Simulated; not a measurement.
# MoS2: other elements on the same sites

What happens to the structure of MoS2 under Mo → W; S → Te? Each swap replaces an element on all its sites; cell and atoms are relaxed again.

Program: an electronic-structure code. Level of theory: DFT PBEsol, scalar-relativistic, plane waves, PAW. These are calculated values, not measurements.

5 further runs of the same task are left out: 1 that didn't finish, 4 set aside as unsound or not needed.

**What was measured.**

“Random anion distribution in MSxSe2−x (M = Mo, W) crystals and nanosheets”, 2018, pmc:9078701 quotes, for a bulk crystal of WS2: lattice constant a 3.1532 ± 0.0004 Å; lattice constant c 12.323 ± 0.005 Å.

The results are compared with them further down.

**1. The system as given**

Symmetry: P6_3/mmc, No. 194, hexagonal system. The conventional cell has a = 3.141 Å, b = 3.141 Å, c = 12.585 Å, α = 90.00°, β = 90.00°, γ = 120.00°. Mo (site symmetry -6m2) is surrounded by 6 S at 2.39 Å. Around S (site symmetry 3m) lie 3 Mo at 2.39 Å.

As a file:

```
Mo S
1.0
     3.14139    0.00000    0.00000
    -1.57069    2.72052    0.00000
     0.00000    0.00000   12.58509
Mo S
2 4
Direct
  0.66667 0.33333 0.25000
  0.33333 0.66667 0.75000
  0.66667 0.33333 0.62612
  0.33333 0.66667 0.37388
  0.66667 0.33333 0.87388
  0.33333 0.66667 0.12612
```

It goes back to an entry of the Materials Project.

It is the result of an earlier relaxation at this level (volume 17.93 Å³/atom; gap on the mesh: 0.98 eV).

**2. Mo → W: the starting cell**

The start of WS2: fractional positions of relaxed MoS2, cell scaled by 1.015, a guess from tabulated radii.

**3. Quick check of gap, pressure and forces (WS2)**

input.yaml reads:

```yaml
crystal:
  lattice:
    - [3.1871024067, 0.0, 0.0]
    - [-1.5935512034, 2.7601116486, 0.0]
    - [0.0, 0.0, 12.7682295648]
  atoms:
    - { symbol: W, position: [0.6666666667, 0.3333333333, 0.25] }
    - { symbol: W, position: [0.3333333333, 0.6666666667, 0.75] }
    - { symbol: S, position: [0.6666666667, 0.3333333333, 0.6261196804] }
    - { symbol: S, position: [0.3333333333, 0.6666666667, 0.3738803196] }
    - { symbol: S, position: [0.6666666667, 0.3333333333, 0.8738803196] }
    - { symbol: S, position: [0.3333333333, 0.6666666667, 0.1261196804] }
basis:
  ecutwfc: 420
kpoints:
  mp_grid: { grid: [6, 6, 2] }
hamiltonian:
  xc: pbesol
scf:
  occupations: { method: gaussian, width: 0.1 }
output:
  forces: true
  stress: true
  eigenvalues: true
```

Started as:

```
> dft run input.yaml --threads 1 --pin off --max-ram 2560MiB --backend cpu --events-out ev --progress --plain --runs-dir out
```

Standard output, shortened:

```text
[...]
SCF converged after 7 iterations
Free energy (F): -24058.090124 eV
[...]
E sigma→0 (E₀):  -24058.090124 eV
Fermi energy:    11.169681 eV
[...]
--- Forces (eV/Å), atoms counted from 1 ---
  atom   1  W     -0.00000000    -0.00000000    -0.00000000
  atom   2  W      0.00000000     0.00000000     0.00000000
  atom   3  S      0.00000000    -0.00000000     0.55202125
  atom   4  S     -0.00000000     0.00000000    -0.55202125
  atom   5  S     -0.00000000    -0.00000000    -0.55202125
  atom   6  S      0.00000000     0.00000000     0.55202125
[...]
--- Stress (GPa, compression-positive) ---
       -5.382276      -0.000000       0.000000
       -0.000000      -5.382276      -0.000000
        0.000000      -0.000000      -5.094723
  P = ⅓ Tr σ = -5.2864 GPa (-52.864 kbar)
--- Band table (eV; the first three rows and the last of 14) ---
[...]
```

It took 1.9 s on 1 thread of Intel Xeon Platinum 8488C (Sapphire Rapids), shared host; peak memory 0.4 GiB.

The probe gives pressure -5.3 GPa, largest force 0.55 eV/Å, gap on this mesh 1.09 eV. The gap decides the next run's mesh: 12×12×2 points and a smearing of 0.02 eV.

**4. The relaxation (WS2)**

Changes to input.yaml since step 3:

```diff
@@ -15,3 +15,3 @@
 kpoints:
-  mp_grid: { grid: [6, 6, 2] }
+  mp_grid: { grid: [12, 12, 2] }
 hamiltonian:
@@ -19,3 +19,3 @@
 scf:
-  occupations: { method: gaussian, width: 0.1 }
+  occupations: { method: gaussian, width: 0.02 }
 output:
@@ -24 +24,6 @@
   eigenvalues: true
+relax:
+  adjacent_minimum: "off"
+  f_tol: 0.01
+  max_steps: 60
+  cell: { stress_tol: 0.1 }
```

Started as:

```
> dft run input.yaml --threads 1 --pin off --max-ram 2560MiB --backend cpu --events-out ev --progress --plain --runs-dir out
```

Standard output:

```text
Warning: RAYON_NUM_THREADS=1 ignored (pool sized by the plan → 1); use --threads N
Engine: dft, x86_64-unknown-linux-gnu
Pseudopotentials: kind: paw
Pseudopotential: W, paw, valence charge 14, recommended cutoff 420 eV (normal), W.paw
Pseudopotential: S, paw, valence charge 6, recommended cutoff 420 eV (normal), S.paw
Functional definition: PBEsol
  exchange = pbesol_x
  correlation = pbesol_c
Crystal: 6 atoms, lattice volume = 112.319 Å³
Basis set: ecut = 420 eV, 2215 PW (Γ), exchange–correlation on 48×48×180 points (8 copies of the dense FFT grid, shifted against one another)
Bands: 32, of which v1, the nominal top of the filled ones, is band 26 counted from 1 (25 counted from 0)
Symmetry: 24 space group operations
Space group: P63/mmc (ITA 194), of the structure as read, at distance tolerance 4.8e-5 Å
k-points: 38 of 288
Non-local potential: W, projectors of the file, l = 0: 3, l = 1: 2, l = 2: 2, l = 3: 1
Non-local potential: S, projectors of the file, l = 0: 2, l = 1: 2, l = 2: 2
PAW form: soft (Blöchl's): semilocal exchange-correlation on the pseudo side does not see the compensation charge
PAW frozen core: W, regenerated for the run's functional, and the local potential with it (the file was generated under x = pbe(κ = 0.804, μ = 0.2195149727645171), c = pbe(β = 0.06672455060314922))
PAW frozen core: S, regenerated for the run's functional, and the local potential with it (the file was generated under x = pbe(κ = 0.804, μ = 0.2195149727645171), c = pbe(β = 0.06672455060314922))
PAW one-centre angular grid: W, 590 points (default); XC on 64 Gauss nodes
PAW one-centre angular grid: S, 110 points (default); XC on 64 Gauss nodes
Initial density: superposition of atomic densities (neutral atoms: chi_scale 0, normalization atom), corrected by the library's trained network
Initial wavefunctions: pseudopotential atomic-orbital guess
Functional: x = pbesol(κ = 0.804, μ = 0.12345679012345678), c = pbesol(β = 0.046)
SCF iter   1: F=—  HF=-24058.110511 eV  |F-HF|=—  |Δ(HF+E_count)|=         —  Δρ=8.48e-3  dr2=1.53e-1  ethr=1.77e-3  ⟨swp⟩=6.5  Hψ=5691  notcnv=0
preconditioner: auto → Resta (q_TF=auto, 2.400 Å⁻¹)  ε∞=7.6  [insulator: Δε(μ)=1.089 eV  Ē_g=8.200 eV  σ=0.020 eV  W_gap=1.00  n_scr=26 (ndim 8)  ℏωp=21.0 eV  f_vac=0.029  D(μ)=0.00/eV (n_scr^D=0)  ε∞_Penn≈7.6]
SCF iter   2: F=—  HF=-24058.092193 eV  |F-HF|=—  |Δ(HF+E_count)|=   1.83e-2  Δρ=3.13e-3  dr2=6.04e-3  ethr=2.95e-4  ⟨swp⟩=2.4  Hψ=1841  notcnv=0  defer=56
SCF iter   3: F=—  HF=-24058.093258 eV  |F-HF|=—  |Δ(HF+E_count)|=   1.06e-3  Δρ=1.77e-3  dr2=1.70e-3  ethr=1.16e-5  ⟨swp⟩=2.0  Hψ=1749  notcnv=0  defer=56
SCF iter   4: F=—  HF=-24058.094071 eV  |F-HF|=—  |Δ(HF+E_count)|=   8.14e-4  Δρ=4.33e-4  dr2=1.18e-4  ethr=3.26e-6  ⟨swp⟩=2.2  Hψ=1872  notcnv=0  defer=56
SCF iter   5: F=—  HF=-24058.094143 eV  |F-HF|=—  |Δ(HF+E_count)|=   7.20e-5  Δρ=6.79e-5  dr2=6.20e-6  ethr=2.27e-7  ⟨swp⟩=2.1  Hψ=1736  notcnv=0  defer=56
SCF iter   6: F=—  HF=-24058.094106 eV  |F-HF|=—  |Δ(HF+E_count)|=   3.68e-5  Δρ=1.15e-5  dr2=4.05e-7  ethr=1.19e-8  ⟨swp⟩=2.0  Hψ=1790  notcnv=0  defer=56
SCF iter   7: F=-24058.094107 eV  HF=-24058.094107 eV  |F-HF|=8.44e-9  |Δ(HF+E_count)|=   3.56e-7  Δρ=2.64e-6  dr2=9.71e-9  ethr=1.92e-10  ⟨swp⟩=9.7  Hψ=5636  notcnv=0
SCF 1 converged in 7 iterations: F = -24058.094107 eV  dr2 = 9.71e-9
relax step   1: F+E_penalty+E_count = -24058.09410674 eV  Δ(F+E_penalty+E_count) = +0.000e0 eV  max|allowed force component| = 5.562e-1 eV/Å  Δτ_max = 0.0000 Å  P = -5.295 GPa  Ω = 112.319 Å³  (7 SCF iters, dr2 threshold 1.00e-7 eV, accepted)
Crystal: 6 atoms, lattice volume = 105.753 Å³
Basis set: ecut = 420 eV, 2047 PW (Γ), exchange–correlation on 48×48×180 points (8 copies of the dense FFT grid, shifted against one another)
Initial density: handed on by an earlier stage of this run
Initial wavefunctions: those handed on with the density
iter 1 solved again at ethr=3.01e-4 eV; its pass at ethr=3.10e-3 eV (dr2=1.56e-1 eV) is discarded
SCF iter   1: F=—  HF=-24058.138110 eV  |F-HF|=—  |Δ(HF+E_count)|=         —  Δρ=5.53e-3  dr2=1.66e-1  ethr=3.01e-4  ⟨swp⟩=1.2  Hψ=6526  notcnv=0
preconditioner: auto → Resta (q_TF=auto, 2.424 Å⁻¹)  ε∞=7.4  [insulator: Δε(μ)=1.149 eV  Ē_g=8.573 eV  σ=0.020 eV  W_gap=1.00  n_scr=26 (ndim 8)  ℏωp=21.7 eV  f_vac=0.016  D(μ)=0.00/eV (n_scr^D=0)  ε∞_Penn≈7.4]
SCF iter   2: F=—  HF=-24058.113278 eV  |F-HF|=—  |Δ(HF+E_count)|=   2.48e-2  Δρ=2.38e-3  dr2=1.17e-2  ethr=3.01e-4  ⟨swp⟩=2.6  Hψ=1820  notcnv=0
SCF iter   3: F=—  HF=-24058.110289 eV  |F-HF|=—  |Δ(HF+E_count)|=   2.99e-3  Δρ=1.00e-3  dr2=4.08e-3  ethr=2.25e-5  ⟨swp⟩=2.0  Hψ=1916  notcnv=0
SCF iter   4: F=—  HF=-24058.109459 eV  |F-HF|=—  |Δ(HF+E_count)|=   8.30e-4  Δρ=3.40e-4  dr2=1.66e-4  ethr=7.84e-6  ⟨swp⟩=2.0  Hψ=1744  notcnv=0
SCF iter   5: F=—  HF=-24058.109500 eV  |F-HF|=—  |Δ(HF+E_count)|=   4.10e-5  Δρ=7.72e-5  dr2=1.21e-5  ethr=3.19e-7  ⟨swp⟩=2.0  Hψ=1896  notcnv=0
SCF iter   6: F=-24058.109505 eV  HF=-24058.109505 eV  |F-HF|=5.53e-7  |Δ(HF+E_count)|=   5.01e-6  Δρ=1.90e-5  dr2=5.91e-7  ethr=1.15e-9  ⟨swp⟩=5.9  Hψ=6430  notcnv=0
SCF 2 converged in 6 iterations: F = -24058.109505 eV  dr2 = 5.91e-7
relax step   2: F+E_penalty+E_count = -24058.10950520 eV  Δ(F+E_penalty+E_count) = -1.540e-2 eV  max|allowed force component| = 6.292e-2 eV/Å  Δτ_max = 0.0054 Å  P = +3.645 GPa  Ω = 105.753 Å³  energy of the carried Pulay correction = +9.795e-4 eV  (6 SCF iters, dr2 threshold 6.00e-7 eV, accepted)
Crystal: 6 atoms, lattice volume = 109.363 Å³
Basis set: ecut = 420 eV, 2143 PW (Γ), exchange–correlation on 48×48×180 points (8 copies of the dense FFT grid, shifted against one another)
iter 1 solved again at ethr=8.85e-5 eV; its pass at ethr=3.10e-3 eV (dr2=4.60e-2 eV) is discarded
SCF iter   1: F=—  HF=-24058.168106 eV  |F-HF|=—  |Δ(HF+E_count)|=         —  Δρ=2.87e-3  dr2=4.41e-2  ethr=8.85e-5  ⟨swp⟩=1.3  Hψ=6533  notcnv=0
preconditioner: auto → Resta (q_TF=auto, 2.410 Å⁻¹)  ε∞=7.3  [insulator: Δε(μ)=1.125 eV  Ē_g=8.483 eV  σ=0.020 eV  W_gap=1.00  n_scr=26 (ndim 8)  ℏωp=21.3 eV  f_vac=0.024  D(μ)=0.00/eV (n_scr^D=0)  ε∞_Penn≈7.3]
SCF iter   2: F=—  HF=-24058.161352 eV  |F-HF|=—  |Δ(HF+E_count)|=   6.75e-3  Δρ=1.42e-3  dr2=4.15e-3  ethr=8.47e-5  ⟨swp⟩=2.4  Hψ=1818  notcnv=0
SCF iter   3: F=—  HF=-24058.160340 eV  |F-HF|=—  |Δ(HF+E_count)|=   1.01e-3  Δρ=5.69e-4  dr2=1.37e-3  ethr=7.97e-6  ⟨swp⟩=2.3  Hψ=1764  notcnv=0
SCF iter   4: F=—  HF=-24058.160080 eV  |F-HF|=—  |Δ(HF+E_count)|=   2.60e-4  Δρ=2.09e-4  dr2=7.48e-5  ethr=2.63e-6  ⟨swp⟩=2.0  Hψ=1708  notcnv=0
SCF iter   5: F=—  HF=-24058.160044 eV  |F-HF|=—  |Δ(HF+E_count)|=   3.64e-5  Δρ=5.34e-5  dr2=4.15e-6  ethr=1.44e-7  ⟨swp⟩=2.0  Hψ=1894  notcnv=0
SCF iter   6: F=-24058.160047 eV  HF=-24058.160047 eV  |F-HF|=1.13e-7  |Δ(HF+E_count)|=   3.23e-6  Δρ=1.33e-5  dr2=3.30e-7  ethr=1.15e-9  ⟨swp⟩=7.4  Hψ=5599  notcnv=0
SCF 3 converged in 6 iterations: F = -24058.160047 eV  dr2 = 3.30e-7
relax step   3: F+E_penalty+E_count = -24058.16004722 eV  Δ(F+E_penalty+E_count) = -5.054e-2 eV  max|allowed force component| = 3.319e-2 eV/Å  Δτ_max = 0.0155 Å  P = -0.305 GPa  Ω = 109.363 Å³  energy of the carried Pulay correction = +4.338e-4 eV  (6 SCF iters, dr2 threshold 6.00e-7 eV, accepted)
Crystal: 6 atoms, lattice volume = 109.083 Å³
Basis set: ecut = 420 eV, 2107 PW (Γ), exchange–correlation on 48×48×180 points (8 copies of the dense FFT grid, shifted against one another)
iter 1 solved again at ethr=2.16e-7 eV; its pass at ethr=3.10e-3 eV (dr2=1.12e-4 eV) is discarded
SCF iter   1: F=—  HF=-24058.160375 eV  |F-HF|=—  |Δ(HF+E_count)|=         —  Δρ=1.94e-4  dr2=1.11e-4  ethr=2.16e-7  ⟨swp⟩=2.4  Hψ=6081  notcnv=0
preconditioner: auto → Resta (q_TF=auto, 2.411 Å⁻¹)  ε∞=7.3  [insulator: Δε(μ)=1.112 eV  Ē_g=8.474 eV  σ=0.020 eV  W_gap=1.00  n_scr=26 (ndim 8)  ℏωp=21.3 eV  f_vac=0.023  D(μ)=0.00/eV (n_scr^D=0)  ε∞_Penn≈7.3]
SCF iter   2: F=—  HF=-24058.160311 eV  |F-HF|=—  |Δ(HF+E_count)|=   6.43e-5  Δρ=1.01e-4  dr2=1.40e-5  ethr=2.13e-7  ⟨swp⟩=2.1  Hψ=1574  notcnv=0
SCF iter   3: F=—  HF=-24058.160308 eV  |F-HF|=—  |Δ(HF+E_count)|=   3.43e-6  Δρ=3.72e-5  dr2=4.07e-6  ethr=2.69e-8  ⟨swp⟩=2.1  Hψ=1734  notcnv=0
SCF iter   4: F=-24058.160307 eV  HF=-24058.160307 eV  |F-HF|=6.14e-8  |Δ(HF+E_count)|=   5.62e-7  Δρ=1.28e-5  dr2=2.75e-7  ethr=6.54e-10  ⟨swp⟩=4.9  Hψ=5392  notcnv=0
SCF 4 converged in 4 iterations: F = -24058.160307 eV  dr2 = 2.75e-7
relax step   4: F+E_penalty+E_count = -24058.16030723 eV  Δ(F+E_penalty+E_count) = -2.600e-4 eV  max|allowed force component| = 7.076e-3 eV/Å  Δτ_max = 0.0017 Å  P = -0.053 GPa  Ω = 109.083 Å³  energy of the carried Pulay correction = +4.754e-4 eV  (4 SCF iters, dr2 threshold 3.40e-7 eV, accepted)
Crystal: 6 atoms, lattice volume = 108.932 Å³
iter 1 solved again at ethr=3.99e-8 eV; its pass at ethr=3.10e-3 eV (dr2=2.07e-5 eV) is discarded
SCF iter   1: F=—  HF=-24058.160404 eV  |F-HF|=—  |Δ(HF+E_count)|=         —  Δρ=1.41e-4  dr2=2.09e-5  ethr=3.99e-8  ⟨swp⟩=3.1  Hψ=6542  notcnv=0
preconditioner: auto → Resta (q_TF=auto, 2.412 Å⁻¹)  ε∞=7.3  [insulator: Δε(μ)=1.106 eV  Ē_g=8.477 eV  σ=0.020 eV  W_gap=1.00  n_scr=26 (ndim 8)  ℏωp=21.3 eV  f_vac=0.022  D(μ)=0.00/eV (n_scr^D=0)  ε∞_Penn≈7.3]
SCF iter   2: F=—  HF=-24058.160358 eV  |F-HF|=—  |Δ(HF+E_count)|=   4.60e-5  Δρ=7.89e-5  dr2=6.76e-6  ethr=3.99e-8  ⟨swp⟩=1.0  Hψ=1216  notcnv=0
SCF iter   3: F=—  HF=-24058.160357 eV  |F-HF|=—  |Δ(HF+E_count)|=   9.38e-7  Δρ=1.39e-5  dr2=4.27e-7  ethr=1.30e-8  ⟨swp⟩=2.0  Hψ=1695  notcnv=0
SCF iter   4: F=—  HF=-24058.160358 eV  |F-HF|=—  |Δ(HF+E_count)|=   1.42e-7  Δρ=7.53e-6  dr2=1.10e-7  ethr=8.20e-10  ⟨swp⟩=2.0  Hψ=1836  notcnv=0
SCF iter   5: F=-24058.160358 eV  HF=-24058.160358 eV  |F-HF|=4.83e-9  |Δ(HF+E_count)|=   1.47e-8  Δρ=2.80e-6  dr2=1.60e-8  ethr=4.98e-11  ⟨swp⟩=3.6  Hψ=4946  notcnv=0
SCF 5 converged in 5 iterations: F = -24058.160358 eV  dr2 = 1.60e-8
relax step   5: F+E_penalty+E_count = -24058.16035752 eV  Δ(F+E_penalty+E_count) = -5.029e-5 eV  max|allowed force component| = 1.227e-3 eV/Å  Δτ_max = 0.0016 Å  P = +0.010 GPa  Ω = 108.932 Å³  energy of the carried Pulay correction = +4.979e-4 eV  (5 SCF iters, dr2 threshold 2.59e-8 eV, accepted)
Initial wavefunctions: pseudopotential atomic-orbital guess (no wavefunctions were taken with the density)
iter 1 solved again at ethr=2.46e-7 eV; its pass at ethr=3.10e-3 eV (dr2=1.28e-4 eV) is discarded
SCF iter   1: F=—  HF=-24058.159900 eV  |F-HF|=—  |Δ(HF+E_count)|=         —  Δρ=4.48e-5  dr2=3.20e-7  ethr=2.46e-7  ⟨swp⟩=3.2  Hψ=9015  notcnv=0
SCF iter   2: F=—  HF=-24058.159855 eV  |F-HF|=—  |Δ(HF+E_count)|=   4.52e-5  Δρ=2.32e-5  dr2=8.14e-8  ethr=6.15e-10  ⟨swp⟩=2.7  Hψ=2334  notcnv=0
SCF iter   3: F=—  HF=-24058.159855 eV  |F-HF|=—  |Δ(HF+E_count)|=   2.56e-8  Δρ=1.83e-6  dr2=3.92e-9  ethr=1.57e-10  ⟨swp⟩=2.6  Hψ=2186  notcnv=0
SCF iter   4: F=—  HF=-24058.159855 eV  |F-HF|=—  |Δ(HF+E_count)|=  1.09e-11  Δρ=5.94e-7  dr2=2.76e-10  ethr=7.53e-12  ⟨swp⟩=2.3  Hψ=1714  notcnv=0
SCF iter   5: F=-24058.159855 eV  HF=-24058.159855 eV  |F-HF|=4.37e-11  |Δ(HF+E_count)|=  2.00e-10  Δρ=1.93e-7  dr2=5.63e-11  ethr=1.00e-12  ⟨swp⟩=5.0  Hψ=4208  notcnv=0
SCF 6 converged in 5 iterations: F = -24058.159855 eV  dr2 = 5.63e-11
relax step   6: F+E_penalty+E_count = -24058.15985481 eV  Δ(F+E_penalty+E_count) = +5.027e-4 eV  max|allowed force component| = 1.356e-3 eV/Å  Δτ_max = 0.0000 Å  P = +0.010 GPa  Ω = 108.932 Å³  stress off target by 1.64e-2 GPa  SCF on the basis re-selected at this cell (its energy is not comparable with the rows above)  (5 SCF iters)
basis re-selected at this cell: Δ(F+E_penalty+E_count) = +5.027e-4 eV, ΔP = -0.000 GPa vs the last step (what re-selecting the basis moved, of the pressure what is left beyond the Pulay correction that the steps carried, after the strain that the cell walked since its last selection, with what the two solves' SCF thresholds leave and, on support functions, any second-order correction that the steps lacked; it is no measure of the basis error at this ecutwfc). This SCF's stress stands 1.64e-2 GPa from its target on what of the cell is left free (relax.cell.stress_tol is 1.00e-1 GPa) and its largest allowed force component is 1.36e-3 eV/Å (relax.f_tol is 1.00e-2 eV/Å): within both
SCF converged after 5 iterations
Free energy (F): -24058.159855 eV
Harris-Foulkes:  -24058.159855 eV  (|F-HF|=4.37e-11)
Internal energy: -24058.159855 eV  (E = F + TS)
E sigma→0 (E₀):  -24058.159855 eV
Fermi energy:    11.658922 eV
--- Per-component energies (eV) ---
  E_band       = -398.225819
  E_kinetic    = 1333.966422
  E_local      = -3782.965870  (includes V_loc(G=0)·N_el)
  E_nonlocal   = 120.660440
  E_hartree    = 1517.569363
  E_xc         = -917.558361
  E_vxc        = -830.180429  (∫ρ·V_xc dr)
  E_paw        = -19209.061307  (= ΣΔE_a)
  E_vpaw       = -274.844586  (= ΣTr[D̂ρ^β])
  E_aug_tail   = -0.000134  (compensation charges beyond the density's cutoff)
  E_ewald      = -3121.461790
  E_core_change = 0.691382  (= ΣΔE_core)
  E_smearing   = -0.000000  (= −TS)
  E_closure    = 0.000000  (closes the sum)
  Σ components = -24058.159855   (vs F -24058.159855, Δ=0.00e0)
--- Forces (eV/Å), atoms counted from 1 ---
  atom   1  W      0.00000000     0.00000000     0.00000000
  atom   2  W      0.00000000    -0.00000000    -0.00000000
  atom   3  S      0.00000000     0.00000000    -0.00135632
  atom   4  S     -0.00000000    -0.00000000     0.00135632
  atom   5  S      0.00000000     0.00000000     0.00135632
  atom   6  S     -0.00000000    -0.00000000    -0.00135632
  max |Σ_I F_I| component: 9.25e-18 eV/Å
--- Stress (GPa, compression-positive) ---
        0.016369      -0.000000       0.000000
       -0.000000       0.016369       0.000000
        0.000000       0.000000      -0.002520
  P = ⅓ Tr σ = 0.0101 GPa (0.101 kbar)
--- Band table (eV; the first three rows and the last of 38) ---
  k-point 0: bands = ["-63.2612", "-63.2612", "-27.5756", "-27.5756", "-27.3782", "-27.3782", "-27.3781", "-27.3781", "-4.4005", "-4.2456", "-2.7841", "-2.4787", "3.6531", "4.4646", "7.4987", "7.7227", "7.7227", "7.7309", "7.7309", "8.9945", "8.9945", "9.0268", "9.0268", "9.4609", "9.9825", "11.1064", "13.5599", "13.5599", "13.5666", "13.5666", "13.6750", "13.6750"]
  k-point 1: bands = ["-63.2612", "-63.2612", "-27.5756", "-27.5756", "-27.3781", "-27.3781", "-27.3781", "-27.3781", "-4.3288", "-4.3288", "-2.6278", "-2.6278", "4.0140", "4.0140", "7.7268", "7.7268", "7.7268", "7.7268", "8.2959", "8.2959", "9.0106", "9.0106", "9.0106", "9.0106", "10.7774", "10.7774", "13.5586", "13.5586", "13.5586", "13.5586", "13.7409", "13.7409"]
  k-point 2: bands = ["-63.2599", "-63.2599", "-27.5709", "-27.5708", "-27.4044", "-27.4044", "-27.3842", "-27.3842", "-4.2795", "-4.1246", "-2.7347", "-2.4388", "3.7966", "4.6079", "7.3077", "7.4112", "7.4257", "7.8401", "7.8522", "8.4563", "8.8033", "8.8390", "9.0393", "9.7300", "9.9960", "10.9202", "13.4103", "13.4422", "13.4956", "13.5559", "13.5608", "13.6961"]
  k-point 37: bands = ["-63.2386", "-63.2386", "-27.6627", "-27.6627", "-27.6248", "-27.6248", "-27.4951", "-27.4951", "-1.7118", "-1.7118", "-1.6492", "-1.6492", "4.6442", "4.6442", "5.0870", "5.0870", "5.9738", "5.9738", "6.5526", "6.5526", "7.3606", "7.3606", "8.1452", "8.1452", "10.5649", "10.5649", "12.5179", "12.5179", "13.7955", "13.7955", "14.6900", "14.6900"]
--- Relaxed structure (5 steps of the walk, 5 accepted, 1 SCFs on fresh bases) ---
  F+E_penalty+E_count = -24058.15985481 eV   max|allowed force component| = 1.356e-3 eV/Å   (the final SCF, on the basis selected at the relaxed cell)
  cell:  # Å, volume = 108.9324 Å³
    - [3.145971926486569, 2.8494984180985736e-11, -1.0339027883161004e-18]
    - [-1.572985963267962, 2.724491607915792, 5.16951394166158e-19]
    - [-4.142040783286377e-18, -9.683677528741188e-33, 12.709158147611921]
  atoms:
    - { symbol: W, position: [0.6666666666666666, 0.33333333333333326, 0.25] }
    - { symbol: W, position: [0.33333333333333326, 0.6666666666666665, 0.75] }
    - { symbol: S, position: [0.6666666666666666, 0.33333333333333326, 0.6266567454612503] }
    - { symbol: S, position: [0.33333333333333326, 0.6666666666666665, 0.37334325453874984] }
    - { symbol: S, position: [0.6666666666666666, 0.33333333333333326, 0.8733432545387497] }
    - { symbol: S, position: [0.33333333333333326, 0.6666666666666665, 0.12665674546125028] }
```

Wall time 28 s (1 thread of Intel Xeon Platinum 8488C (Sapphire Rapids), shared host); peak memory 0.5 GiB.

The steps of the relaxation:

| step | E - E(step 1) (eV/cell) | largest force component (eV/Å) | pressure (GPa) | volume (Å³) |
| --- | --- | --- | --- | --- |
| 1 | 0.0000 | 0.5562 | -5.29 | 112.32 |
| 2 | -0.0154 | 0.0629 | 3.64 | 105.75 |
| 3 | -0.0659 | 0.0332 | -0.31 | 109.36 |
| 4 | -0.0662 | 0.0071 | -0.05 | 109.08 |
| 5 | -0.0663 | 0.0012 | 0.01 | 108.93 |
| 6 | -0.0657 | 0.0014 | 0.01 | 108.93 |

Step 1 is the start. Step 6 repeats the geometry before it on a plane-wave basis chosen anew for that cell, so its energy need not be comparable with the rows above.

|  | before | after | change |
| --- | --- | --- | --- |
| a (Å) | 3.187 | 3.146 | -1.3 % |
| b (Å) | 3.187 | 3.146 | -1.3 % |
| c (Å) | 12.768 | 12.709 | -0.5 % |
| volume (Å³/atom) | 18.72 | 18.16 | -3.0 % |
| shortest distance (Å) | 2.426 | 2.399 | -1.1 % |
| space group (0.01 Å) | P6_3/mmc | P6_3/mmc | same |

The run keeps the 24 symmetry operations of the start, so it could not have lowered the symmetry.

[end of part 1 of 4]
